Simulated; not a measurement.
# Tl3Ga: a listed cell, distorted in several ways

How do energy, forces, pressure and gap of Tl3Ga change under further strains and shifts, distortions that keep the symmetry? Each case is one self-consistent run.

Computed with an electronic-structure code (DFT PBEsol, scalar-relativistic, plane waves, PAW, unless a step's input says otherwise).

1 further run of the same task is left out (it didn't finish).

## Step 1: The starting structure

It takes space group Fm-3m (No. 225, cubic). Conventional cell: a = 7.755 Å, b = 7.755 Å, c = 7.755 Å, α = 90.00°, β = 90.00°, γ = 90.00°. Tl (site symmetry -43m) is surrounded by 4 Tl at 3.36 Å and 4 Ga at 3.36 Å. Around Tl (site symmetry m-3m) lie 8 Tl at 3.36 Å. Ga (site symmetry m-3m) has 8 Tl at 3.36 Å as nearest neighbours.

Coordinates:

```
CELL_PARAMETERS angstrom
0.00000 3.87739 3.87739
3.87739 0.00000 3.87739
3.87739 3.87739 0.00000
ATOMIC_POSITIONS crystal
Tl 0.25000 0.25000 0.25000
Tl 0.75000 0.75000 0.75000
Tl 0.50000 0.50000 0.50000
Ga 0.00000 0.00000 0.00000
```

The structure comes from the Materials Project (structure only).

## Step 2: A distortion that keeps the symmetry

The change: strain xx, yy, zz, yz, xz, xy = +2.1, +2.1, +2.1, +0.0, +0.0, +0.0 %.

File input.yaml:

```yaml
crystal:
  lattice:
    - [0.0, 3.9569550633, 3.9569550633]
    - [3.9569550633, 0.0, 3.9569550633]
    - [3.9569550633, 3.9569550633, 0.0]
  atoms:
    - { symbol: Tl, position: [0.25, 0.25, 0.25] }
    - { symbol: Tl, position: [0.75, 0.75, 0.75] }
    - { symbol: Tl, position: [0.5, 0.5, 0.5] }
    - { symbol: Ga, position: [0.0, 0.0, 0.0] }
basis:
  ecutwfc: 420
kpoints:
  mp_grid: { grid: [8, 8, 8] }
hamiltonian:
  xc: pbesol
scf:
  occupations: { method: gaussian, width: 0.1 }
output:
  forces: true
  stress: true
  eigenvalues: true
```

The run is started by

```console
dft run input.yaml --threads 1 --pin off --max-ram 1331MiB --backend cpu --events-out ev --progress --plain --runs-dir out
```

Standard output, shortened:

```text
Warning: RAYON_NUM_THREADS=1 ignored (pool sized by the plan → 1); use --threads N
[...]
Pseudopotentials: kind: paw
Pseudopotential: Tl, paw, valence charge 13, recommended cutoff 420 eV (normal), Tl.paw
Pseudopotential: Ga, paw, valence charge 13, recommended cutoff 420 eV (normal), Ga.paw
Functional definition: PBEsol
[...]
Crystal: 4 atoms, lattice volume = 123.912 Å³
Basis set: ecut = 420 eV, 2421 PW (Γ), exchange–correlation on 80×80×80 points (8 copies of the dense FFT grid, shifted against one another)
Bands: 32, of which v1, the nominal top of the filled ones, is band 26 counted from 1 (25 counted from 0)
Symmetry: 48 space group operations
Space group: Fm-3m (ITA 225), of the structure as read, at distance tolerance 5.0e-5 Å
k-points: 29 of 512
[...]
SCF iter   1: F=—  HF=-37629.554941 eV  |F-HF|=—  |Δ(HF+E_count)|=         —  Δρ=2.04e-3  dr2=5.99e-3  ethr=1.77e-3  ⟨swp⟩=6.0  Hψ=3720  notcnv=0
[...]
SCF iter   7: F=-37629.548202 eV  HF=-37629.548202 eV  |F-HF|=3.48e-9  |Δ(HF+E_count)|=   2.10e-8  Δρ=2.78e-6  dr2=8.59e-9  ethr=1.92e-10  ⟨swp⟩=6.9  Hψ=3398  notcnv=0
[...]
SCF converged after 7 iterations
Free energy (F): -37629.548202 eV
[...]
E sigma→0 (E₀):  -37629.538428 eV
Entropy (-TS):   -0.019548 eV (-4.887 meV/atom)
Fermi energy:    7.885803 eV
[...]
--- Forces (eV/Å), atoms counted from 1 ---
  atom   1  Tl    -0.00000000    -0.00000000     0.00000000
  atom   2  Tl    -0.00000000     0.00000000     0.00000000
  atom   3  Tl     0.00000000     0.00000000     0.00000000
  atom   4  Ga    -0.00000000    -0.00000000    -0.00000000
[...]
--- Stress (GPa, compression-positive) ---
       -4.179511       0.000000      -0.000000
       -0.000000      -4.179511       0.000000
        0.000000       0.000000      -4.179511
  P = ⅓ Tr σ = -4.1795 GPa (-41.795 kbar)
--- Band table (eV; the first three rows and the last of 29) ---
[...]
```

Wall time 13 s (1 thread of an x86-64 CPU, shared host); peak memory 0.44 GiB.

## Step 3: A change within the space group

What differs from the listed cell: strain xx, yy, zz, yz, xz, xy = +1.7, +1.7, +1.7, +0.0, +0.0, +0.0 %.

input.yaml, as its differences from that of step 2:

```diff
@@ -2,5 +2,5 @@
   lattice:
-    - [0.0, 3.9569550633, 3.9569550633]
-    - [3.9569550633, 0.0, 3.9569550633]
-    - [3.9569550633, 3.9569550633, 0.0]
+    - [0.0, 3.9415230471, 3.9415230471]
+    - [3.9415230471, 0.0, 3.9415230471]
+    - [3.9415230471, 3.9415230471, 0.0]
   atoms:
@@ -13,3 +13,3 @@
 kpoints:
-  mp_grid: { grid: [8, 8, 8] }
+  mp_grid: { grid: [10, 10, 10] }
 hamiltonian:
@@ -22 +22,2 @@
   eigenvalues: true
+  populations: true
```

The run is started by

```console
dft run input.yaml --threads 1 --pin off --max-ram 1331MiB --backend cpu --events-out ev --progress --plain --runs-dir out
```

Standard output, shortened:

```text
Warning: RAYON_NUM_THREADS=1 ignored (pool sized by the plan → 1); use --threads N
[...]
Pseudopotentials: kind: paw
Pseudopotential: Tl, paw, valence charge 13, recommended cutoff 420 eV (normal), Tl.paw
Pseudopotential: Ga, paw, valence charge 13, recommended cutoff 420 eV (normal), Ga.paw
Functional definition: PBEsol
[...]
Crystal: 4 atoms, lattice volume = 122.468 Å³
Basis set: ecut = 420 eV, 2421 PW (Γ), exchange–correlation on 80×80×80 points (8 copies of the dense FFT grid, shifted against one another)
Bands: 32, of which v1, the nominal top of the filled ones, is band 26 counted from 1 (25 counted from 0)
Symmetry: 48 space group operations
Space group: Fm-3m (ITA 225), of the structure as read, at distance tolerance 5.0e-5 Å
k-points: 47 of 1000
[...]
SCF iter   1: F=—  HF=-37629.678260 eV  |F-HF|=—  |Δ(HF+E_count)|=         —  Δρ=2.12e-3  dr2=6.62e-3  ethr=1.77e-3  ⟨swp⟩=5.9  Hψ=6049  notcnv=0
[...]
SCF converged after 7 iterations
Free energy (F): -37629.671165 eV
[...]
E sigma→0 (E₀):  -37629.667619 eV
Entropy (-TS):   -0.007091 eV (-1.773 meV/atom)
Fermi energy:    8.041568 eV
[...]
--- Forces (eV/Å), atoms counted from 1 ---
  atom   1  Tl     0.00000000     0.00000000    -0.00000000
  atom   2  Tl     0.00000000    -0.00000000    -0.00000000
  atom   3  Tl     0.00000000    -0.00000000     0.00000000
  atom   4  Ga    -0.00000000     0.00000000    -0.00000000
[...]
--- Stress (GPa, compression-positive) ---
       -4.176581      -0.000000      -0.000000
       -0.000000      -4.176581      -0.000000
       -0.000000      -0.000000      -4.176581
  P = ⅓ Tr σ = -4.1766 GPa (-41.766 kbar)
--- Band table (eV; the first three rows and the last of 47) ---
[...]
--- Löwdin populations: 4 sites ---
  site symbol       q [e]
     0     Tl     12.9744
     1     Tl     12.9744
     2     Tl     12.9807
     3     Ga     13.0092
  spilling = 0.001177 (of n_electrons = 52.000000)
```

Run time: 26 s. Hardware: 1 thread of an x86-64 CPU, shared host; peak memory 0.47 GiB.

By site:

```
atom  Löwdin electrons
 Tl1             12.97
 Tl2             12.97
 Tl3             12.98
 Ga4             13.01
```

## Step 4: A change within the space group

The change: strain xx, yy, zz, yz, xz, xy = -0.4, -0.4, -0.4, +0.0, +0.0, +0.0 %.

input.yaml, as its differences from that of step 3:

```diff
@@ -2,5 +2,5 @@
   lattice:
-    - [0.0, 3.9415230471, 3.9415230471]
-    - [3.9415230471, 0.0, 3.9415230471]
-    - [3.9415230471, 3.9415230471, 0.0]
+    - [0.0, 3.8609120882, 3.8609120882]
+    - [3.8609120882, 0.0, 3.8609120882]
+    - [3.8609120882, 3.8609120882, 0.0]
   atoms:
@@ -22,2 +22 @@
   eigenvalues: true
-  populations: true
```

The run is started by

```console
dft run input.yaml --threads 1 --pin off --max-ram 1331MiB --backend cpu --events-out ev --progress --plain --runs-dir out
```

Standard output, shortened:

```text
Warning: RAYON_NUM_THREADS=1 ignored (pool sized by the plan → 1); use --threads N
[...]
Pseudopotentials: kind: paw
Pseudopotential: Tl, paw, valence charge 13, recommended cutoff 420 eV (normal), Tl.paw
Pseudopotential: Ga, paw, valence charge 13, recommended cutoff 420 eV (normal), Ga.paw
Functional definition: PBEsol
[...]
Crystal: 4 atoms, lattice volume = 115.106 Å³
Basis set: ecut = 420 eV, 2229 PW (Γ), exchange–correlation on 80×80×80 points (8 copies of the dense FFT grid, shifted against one another)
Bands: 32, of which v1, the nominal top of the filled ones, is band 26 counted from 1 (25 counted from 0)
Symmetry: 48 space group operations
Space group: Fm-3m (ITA 225), of the structure as read, at distance tolerance 4.9e-5 Å
k-points: 47 of 1000
[...]
SCF iter   1: F=—  HF=-37629.843610 eV  |F-HF|=—  |Δ(HF+E_count)|=         —  Δρ=2.28e-3  dr2=7.27e-3  ethr=1.77e-3  ⟨swp⟩=6.0  Hψ=6251  notcnv=0
[...]
SCF iter   6: F=-37629.836915 eV  HF=-37629.836915 eV  |F-HF|=9.99e-8  |Δ(HF+E_count)|=   3.07e-8  Δρ=9.91e-6  dr2=6.89e-8  ethr=1.92e-10  ⟨swp⟩=7.1  Hψ=7057  notcnv=0
[...]
SCF converged after 6 iterations
Free energy (F): -37629.836915 eV
[...]
E sigma→0 (E₀):  -37629.833373 eV
Entropy (-TS):   -0.007084 eV (-1.771 meV/atom)
Fermi energy:    8.790055 eV
[...]
--- Forces (eV/Å), atoms counted from 1 ---
  atom   1  Tl    -0.00000000    -0.00000000     0.00000000
  atom   2  Tl    -0.00000000    -0.00000000     0.00000000
  atom   3  Tl     0.00000000    -0.00000000    -0.00000000
  atom   4  Ga    -0.00000000     0.00000000     0.00000000
[...]
--- Stress (GPa, compression-positive) ---
       -2.944495      -0.000000       0.000000
       -0.000000      -2.944495       0.000000
        0.000000       0.000000      -2.944495
  P = ⅓ Tr σ = -2.9445 GPa (-29.445 kbar)
--- Band table (eV; the first three rows and the last of 47) ---
[...]
```

Run time: 18 s. Hardware: 1 thread of an x86-64 CPU, shared host; peak memory 0.47 GiB.

## Step 5: All points side by side

| step | case | energy (meV/atom) | pressure (GPa) | largest force (eV/Å) | gap on the mesh (eV) |
| --- | --- | --- | --- | --- | --- |
| 2 | a distortion that keeps the symmetry | +0.0 | -4.2 | 0.00 | 0.00 |
| 3 | a change within the space group | -32.3* | -4.2 | 0.00 | 0.00 |
| 4 | a change within the space group | -73.7* | -2.9 | 0.00 | 0.00 |

Energies are counted from step 2, with the smearing taken to zero; a star marks another k mesh, which can shift energies by itself, so starred rows don't rank against the others. A gap of 0.00 means none on the mesh at this level.

What this shows: The distorted cells of the listed formula and level show no gap on the mesh. The runs treat Tl without spin-orbit coupling.
